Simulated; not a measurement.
# TiHCl (triplet): inputs that go wrong at a displaced geometry (v1)

3 inputs are run for TiHCl (triplet) as typed; the log has to tell whether the result can be used and what must change.

Method: the settings change from run to run; program: unnamed code, Gaussian basis.

32 further runs of the same task are left out: 8 for a known fault of the program, 12 that didn't finish, 12 set aside as unsound or not needed. Runs told in other sessions of the task aren't counted.

## Step 1: The system

The geometry is a PBE0/def2-TZVP stationary point (not a proven minimum) with its atoms shifted at random (size 0.040 Å).

3 atoms, charge 0, spin multiplicity 3.

Atoms are counted from 1 here; the program's logs count them from 0.

Bond lengths: Ti1–Cl2 2.266 Å, Ti1–H3 1.753 Å. Angles: Cl2–Ti1–H3 178.2°.

## Step 2: Try 1

The input, in.yaml:

```yaml
crystal:
  periodic: [false, false, false]
  atoms:
    - {symbol: Ti, position_ang: [-0.015433, -0.009008, 0.171540]}
    - {symbol: Cl, position_ang: [-0.016266, -0.025151, -2.094513]}
    - {symbol: H, position_ang: [0.031698, 0.034159, 1.922973]}
basis:
  gaussian: {orbitals: def2-SVP, fitting: {mean_field: def2-universal-jkfit}}
magnetization: {spin_polarized: true, initial_magnetization: 10}
hamiltonian: {xc: hf}
accuracy: high
output: {forces: true, orbitals: {seedname: orbitals}}
```

Command:

```
> dft run in.yaml --threads 1 --pin off --events-out ev --progress --plain --max-ram 2393MiB
```

What it wrote (excerpt; [...] marks lines left out):

```text
Functional definition: HF
  name "HF"
  cite "Fock, Z. Phys. 61, 126 (1930) doi:10.1007/BF01340294"
  parent pbe
[...]
410 factors; integrals over basis functions are off by at most 3.3e-1 eV
[...]
mean field -35566.29103838 eV, -1307.0370879627 hartree, gradient 7.1e-8 eV, S^2 30.002346; 7 other end points of the search recorded, 0 dependent functions left out
[...]
reference -35566.29103838 eV, -1307.0370879627 hartree; 25, 15 occupied and 29, 39 virtual orbitals, 410 factors
Total energy: -35566.29103838 eV, -1307.0370879627 hartree
Atom 0 at    -0.015433    -0.009008     0.171540 Å, force    -0.107918    -0.081658    -1.513098 eV/Å
Atom 1 at    -0.016266    -0.025151    -2.094513 Å, force     0.025268     0.014360    -0.337398 eV/Å
Atom 2 at     0.031698     0.034159     1.922973 Å, force     0.082650     0.067298     1.850496 eV/Å
Dipole moment:    -0.007539    -0.026379    -3.110197 e Å
```

Wall time 20 s (1 thread of Arm Neoverse V1, shared host).

What is wrong: The run converged, which proves nothing about the input. Far too many unpaired electrons are asked for. Its energy belongs to the state of multiplicity 11, not to the triplet that was meant. To mend it, set initial_magnetization to that of the wanted state.

## Step 3: Try 2

The input, in.yaml:

```yaml
crystal:
  periodic: [false, false, false]
  atoms:
    - {symbol: Ti, position_ang: [-0.016266, -0.025151, -2.094513]}
    - {symbol: Cl, position_ang: [-0.016266, -0.025151, -2.094513]}
    - {symbol: H, position_ang: [0.031698, 0.034159, 1.922973]}
basis:
  gaussian: {orbitals: def2-SVP}
magnetization: {spin_polarized: true, initial_magnetization: 2}
correlation: {method: bccd, electrons: valence}
```

The command is unchanged.

What it wrote:

```text
Error: two nuclei lie on one point
```

Run time: 0.03 s. Hardware: 1 thread of Arm Neoverse V1, shared host.

**Diagnosis.** The run was refused. One atom lies on top of another. The shortest distance is 0.00 Å, against 1.75 Å in the geometry of step 1. Fix: restore its position.

## Step 4: Try 3

The input, in.yaml:

```yaml
crystal:
  periodic: [false, false, false]
  atoms:
    - {symbol: Ti, position_ang: [-0.008167, -0.004767, 0.090779]}
    - {symbol: Cl, position_ang: [-0.008608, -0.013310, -1.108416]}
    - {symbol: H, position_ang: [0.016775, 0.018077, 1.017637]}
basis:
  gaussian: {orbitals: STO-3G}
magnetization: {spin_polarized: false, initial_magnetization: 2}
correlation: {method: sc_nevpt2, electrons: valence, active_space: {window: {electrons: 8, orbitals: 6}}}
```

Same command.

What it wrote (excerpt; [...] marks lines left out):

```text
Functional definition: HF
  name "HF"
  cite "Fock, Z. Phys. 61, 126 (1930) doi:10.1007/BF01340294"
  parent pbe
[...]
346 factors; integrals over basis functions are off by at most 1.3e-4 eV
[...]
mean field -35164.52380089 eV, -1292.2724143125 hartree, gradient 2.1e-6 eV, S^2 2.000000; 20 other end points of the search recorded, 0 dependent functions left out
reference -35164.52380089 eV, -1292.2724143125 hartree; 21, 19 occupied and 7, 9 virtual orbitals, 346 factors
state -35164.92932377 eV, -1292.2873170032 hartree
state -35164.92932377 eV, -1292.2873170032 hartree; corrected -35167.55896223 eV, -1292.3839544344 hartree
state -35164.81426900 eV, -1292.2830888187 hartree
state -35164.81426900 eV, -1292.2830888187 hartree; corrected -35167.24283690 eV, -1292.3723370429 hartree
state -35164.92932377 eV, -1292.2873170032 hartree; corrected -35167.55896223 eV, -1292.3839544344 hartree
the orbitals are reached from a further start. From the first start the search ends at -35164.81355684 eV, -1292.2830626472 hartree
Total energy: -35167.55896223 eV, -1292.3839544344 hartree
```

Run time: 14 s. Hardware: 1 thread of Arm Neoverse V1, shared host.

What is wrong: The run converged, which proves nothing about the input. The coordinates are scaled by the bohr-ångström factor. The shortest distance is 0.93 Å, against 1.75 Å in the geometry of step 1. Its energy belongs to another geometry. Fix: restore the coordinates in ångström.

## Step 5: How the runs ended

```csv
try,level,ended,cause,time
1,HF (UHF)/def2-SVP,converged,far too many unpaired electrons are asked for,20 s
2,BCCD on UHF/def2-SVP,refused,one atom lies on top of another,0.03 s
3,"NEVPT2(8,6)/STO-3G",converged,the coordinates are scaled by the bohr-ångström factor,14 s
```

2 converged, 1 refused. The input that converges on a wrong geometry or spin is the dangerous one: no error points at it, so geometry and ⟨S²⟩ have to be checked.
